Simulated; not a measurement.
# YS: stress in a strained cell

YS is deformed so: equal xy, yz and zx engineering shear strains of +1 %. What stress and forces result, by LAPW, PAW and all-electron datasets made for the crystal?

Method: DFT LDA, scalar-relativistic.

### Step 1. The system as given

The structure is cubic, space group Fm-3m (No. 225). The conventional cell has a = 5.487 Å, b = 5.487 Å, c = 5.487 Å, α = 90.00°, β = 90.00°, γ = 90.00°. Around Y (site symmetry m-3m) lie 6 S at 2.74 Å. S (site symmetry m-3m) is surrounded by 6 Y at 2.74 Å.

Structure file:

```
Y S
1.0
     0.00000    2.74365    2.74365
     2.74365    0.00000    2.74365
     2.74365    2.74365    0.00000
Y S
1 1
Direct
  0.50000 0.50000 0.50000
  0.00000 0.00000 0.00000
```

Atoms are numbered in the order of the input: Y1, S2.

### Step 2. After the deformation

Space group Fm-3m before, R-3m after.

### Step 3. LAPW, all electrons

Contents of input.yaml:

```yaml
crystal:
  lattice:
    - [0.0274365, 2.75736825, 2.75736825]
    - [2.75736825, 0.0274365, 2.75736825]
    - [2.75736825, 2.75736825, 0.0274365]
  atoms:
    - { symbol: "Y", position: [0.5, 0.5, 0.5] }
    - { symbol: S, position: [0.0, 0.0, 0.0] }
kpoints:
  mp_grid: { grid: [8, 8, 8] }
  band_path:
    path:
      - [0.0, 0.0, 0.0]
      - [0.5, 0.5, 0.5]
      - [0.247543133, 0.5, 0.752456867]
      - [-0.247543133, 0.247543133, 0.5]
      - [0.0, 0.0, 0.5]
      - [0.0, 0.0, 0.0]
      - [-0.3737715665, 0.0, 0.3737715665]
      - [0.0, 0.3737715665, 0.6262284335]
      - [0.0, 0.5, 0.5]
    npoints: 5
scf:
  occupations: { method: fermi_dirac, width: 0.01 }
hamiltonian:
  xc: lda
  pseudopotentials: { kind: all_electron, lapw: { basis_error: 0.00025 } }
output:
  forces: true
  stress: true
  eigenvalues: true
```

Started as:

```console
dft run input.yaml --threads 1 --pin off --max-ram 3072MiB --backend cpu --events-out ev --progress --plain --runs-dir out
```

The log of the run (excerpt; [...] marks lines left out):

```text
LAPW: plane waves up to 7.624 Å⁻¹, error target 2.5e-4 eV per atom; small_component_spin mean_spin; S in spheres of 1.262 Å, 14 of its electrons in bands, Dirac shells []; Y in spheres of 1.481 Å, 29 of its electrons in bands, Dirac shells []
[...]
Pseudopotentials: kind: all_electron
Pseudopotential: Y, LAPW, valence charge 29, Koelling and Harmon's equation, gaussian nucleus
Pseudopotential: S, LAPW, valence charge 14, Koelling and Harmon's equation, gaussian nucleus
Functional definition: SPW92
[...]
Crystal: 2 atoms, lattice volume = 41.303 Å³
Basis set: ecut = 221.45629771493367 eV, 325 PW (Γ), exchange–correlation at level 2
Bands: 26, of which v1, the nominal top of the filled ones, is band 22 counted from 1 (21 counted from 0)
Symmetry: 12 space group operations
Space group: R-3m (ITA 166), of the structure as read, at distance tolerance 3.5e-5 Å
k-points: 65 of 512
[...]
SCF iter   1: F=—  HF=-102851.167985 eV  |F-HF|=—  |Δ(HF+E_count)|=         —  Δρ=2.74e-2  dr2=5.98e-1  ethr=1.39e-3  ⟨swp⟩=2.0  Hψ=10691  notcnv=0
[...]
the basis was enlarged: its passes take 100.4 KiB over the memory plan, 1 of 1 planned eigensolver slots
[...]
SCF iter   6: F=-102850.955392 eV  HF=-102850.955392 eV  |F-HF|=2.36e-8  |Δ(HF+E_count)|=   1.31e-7  Δρ=9.45e-6  dr2=1.97e-8  ethr=2.31e-9  ⟨swp⟩=2.0  Hψ=5172  notcnv=0
[...]
NSCF: frozen V_eff on 41 k-points
SCF converged after 6 iterations
Free energy (F): -102850.955392 eV
[...]
E sigma→0 (E₀):  -102850.955242 eV
Entropy (-TS):   -0.000299 eV (-0.149 meV/atom)
Fermi energy:    13.722906 eV
[...]
--- Forces (eV/Å), atoms counted from 1 ---
  atom   1  Y     -0.00000000     0.00000000    -0.00000000
  atom   2  S      0.00000000     0.00000000     0.00000000
[...]
--- Stress (GPa, compression-positive) ---
       -3.794640      -0.105906      -0.105906
       -0.105906      -3.794640      -0.105906
       -0.105906      -0.105906      -3.794640
  P = ⅓ Tr σ = -3.7946 GPa (-37.946 kbar)
--- Band table (eV; the first three rows and the last of 65) ---
[...]
```

It took 23 s on 1 thread of Intel Xeon Platinum 8488C (Sapphire Rapids), shared host; peak memory 0.41 GiB.

This run gives: pressure -3.79 GPa; no gap.

### Step 4. Frozen-core PAW

Contents of input.yaml:

```yaml
crystal:
  lattice:
    - [0.0274365, 2.75736825, 2.75736825]
    - [2.75736825, 0.0274365, 2.75736825]
    - [2.75736825, 2.75736825, 0.0274365]
  atoms:
    - { symbol: "Y", position: [0.5, 0.5, 0.5] }
    - { symbol: S, position: [0.0, 0.0, 0.0] }
kpoints:
  mp_grid: { grid: [8, 8, 8] }
scf:
  occupations: { method: fermi_dirac, width: 0.01 }
hamiltonian:
  xc: lda
  pseudopotentials: { kind: paw }
output:
  forces: true
  stress: true
  eigenvalues: true
  efg: { contact_densities: true }
```

Started as:

```console
dft run input.yaml --threads 1 --pin off --max-ram 3072MiB --backend cpu --events-out ev --progress --plain --runs-dir out
```

The log of the run (excerpt; [...] marks lines left out):

```text
Y: output.efg is read without spin–orbit coupling, which moves field gradients at and beside such atoms by some per cent and up to a factor of two; PAW files take it under magnetization.noncollinear and magnetization.spin_orbit
[...]
Pseudopotentials: kind: paw
Pseudopotential: Y, paw, valence charge 11, recommended cutoff 420 eV (normal)
Pseudopotential: S, paw, valence charge 6, recommended cutoff 420 eV (normal)
[... 1 set-up line as earlier in the session ...]
[...]
Crystal: 2 atoms, lattice volume = 41.303 Å³
Basis set: ecut = 420 eV, 845 PW (Γ)
Bands: 13, of which v1, the nominal top of the filled ones, is band 9 counted from 1 (8 counted from 0)
[... 2 set-up lines as earlier in the session ...]
k-points: 65 of 512
[...]
--- Forces (eV/Å), atoms counted from 1 ---
  atom   1  Y     -0.00000000     0.00000000    -0.00000000
  atom   2  S      0.00000000     0.00000000     0.00000000
[...]
--- Stress (GPa, compression-positive) ---
       -3.809400      -0.106047      -0.106047
       -0.106047      -3.809400      -0.106047
       -0.106047      -0.106047      -3.809400
  P = ⅓ Tr σ = -3.8094 GPa (-38.094 kbar)
--- PAW observables at the nuclei: V_zz in 10²¹ V/m², potentials from the cell's mean, atoms counted from 1 ---
  atom   1  Y  V_zz =    -0.225415   η = 0.0000   by run symmetry: allowed
            electrostatic potential = -5717.179515 V   contact ρ = 441917.825874 e/Å³
  atom   2  S  V_zz =    +0.193429   η = 0.0000   by run symmetry: allowed
            electrostatic potential = -1637.608222 V   contact ρ = 19600.337488 e/Å³
--- Band table (eV; the first three rows and the last of 65) ---
  k-point 0: bands = ["-31.0517", "-11.0379", "-11.0287", "-11.0287", "-2.8575", "8.7613", "8.8337", "8.8337", "11.8427", "11.9985", "11.9985", "12.7894", "12.7894"]
[...]
```

It took 2.7 s on 1 thread of Intel Xeon Platinum 8488C (Sapphire Rapids), shared host; peak memory 0.41 GiB.

In short: pressure -3.81 GPa; no gap; Vzz Y1 -0.23 (η = 0.00), S2 0.19 (η = 0.00) (10²¹ V/m²).

### Step 5. All-electron PAW on datasets made for the crystal

Edit input.yaml of step 4 so:

```diff
@@ -14,3 +14,3 @@
   xc: lda
-  pseudopotentials: { kind: paw }
+  pseudopotentials: { kind: all_electron, datasets: crystal }
 output:
```

Started as:

```console
dft run input.yaml --threads 1 --pin off --max-ram 3072MiB --backend cpu --events-out ev --progress --plain --runs-dir out
```

The log of the run (excerpt; [...] marks lines left out):

```text
[...]
band count auto-derived: 15 (N_el = 17.0; filled up to band 9; 13 by the electrons, moments and atoms)
Y: output.efg is read without spin–orbit coupling, which moves field gradients at and beside such atoms by some per cent and up to a factor of two; PAW files take it under magnetization.noncollinear and magnetization.spin_orbit
[...]
[... 1 set-up line as earlier in the session ...]
Pseudopotential: Y, paw, valence charge 11, recommended cutoff 240 eV (normal), Koelling and Harmon's equation, gaussian nucleus
Pseudopotential: S, paw, valence charge 6, recommended cutoff 240 eV (normal), Koelling and Harmon's equation, gaussian nucleus
[... 1 set-up line as earlier in the session ...]
[...]
Crystal: 2 atoms, lattice volume = 41.303 Å³
Basis set: ecut = 240 eV, 333 PW (Γ)
Bands: 15, of which v1, the nominal top of the filled ones, is band 9 counted from 1 (8 counted from 0)
[... 1 set-up line as earlier in the session ...]
[...]
--- Forces (eV/Å), atoms counted from 1 ---
  atom   1  Y      0.00000000    -0.00000000     0.00000000
  atom   2  S      0.00000000    -0.00000000    -0.00000000
[...]
--- Stress (GPa, compression-positive) ---
       -3.793939      -0.105892      -0.105892
       -0.105892      -3.793939      -0.105892
       -0.105892      -0.105892      -3.793939
  P = ⅓ Tr σ = -3.7939 GPa (-37.939 kbar)
--- PAW observables at the nuclei: V_zz in 10²¹ V/m², potentials from the cell's mean, atoms counted from 1 ---
  atom   1  Y  V_zz =    -0.224417   η = 0.0000   by run symmetry: allowed
            electrostatic potential = -5713.045649 V   contact ρ = 441977.947354 e/Å³
  atom   2  S  V_zz =    +0.193541   η = 0.0000   by run symmetry: allowed
            electrostatic potential = -1634.297876 V   contact ρ = 19618.113142 e/Å³
--- Band table (eV; the first three rows and the last of 65) ---
  k-point 0: bands = ["-29.4752", "-9.4589", "-9.4497", "-9.4497", "-1.2809", "10.3368", "10.4091", "10.4091", "13.4187", "13.5745", "13.5745", "14.3655", "14.3655"]
[...]
```

Run time: 6.8 s. Hardware: 1 thread of Intel Xeon Platinum 8488C (Sapphire Rapids), shared host; peak memory 0.45 GiB.

This run gives: pressure -3.79 GPa; no gap; Vzz Y1 -0.22 (η = 0.00), S2 0.19 (η = 0.00) (10²¹ V/m²).

### Step 6. Side by side

Stress (GPa, compression positive):

| method | xx | yy | zz | yz | xz | xy |
| --- | --- | --- | --- | --- | --- | --- |
| LAPW | -3.79 | -3.79 | -3.79 | -0.11 | -0.11 | -0.11 |
| PAW | -3.81 | -3.81 | -3.81 | -0.11 | -0.11 | -0.11 |
| crystal datasets | -3.79 | -3.79 | -3.79 | -0.11 | -0.11 | -0.11 |

| method | pressure (GPa) | Vzz Y1 (10²¹ V/m²) | Vzz S2 (10²¹ V/m²) | SCF cycles, all passes |
| --- | --- | --- | --- | --- |
| LAPW | -3.79 | – | – | 6 |
| PAW | -3.81 | -0.23 | 0.19 | 6 |
| crystal datasets | -3.79 | -0.22 | 0.19 | 7 |

### Step 7. Summary of results

```
                                 quantity                                              value
                                 pressure  LAPW -3.79, PAW -3.81, crystal datasets -3.79 GPa
largest shear or deviatoric stress (LAPW)                                           0.11 GPa
```

The largest part of the stress beyond the pressure is 0.11 GPa in size; the atoms are carried along and not relaxed. No run of the undeformed cell stands beside it, so the pressure holds what the given cell had before the change. Crystal datasets: stress within 0.01 GPa of LAPW.
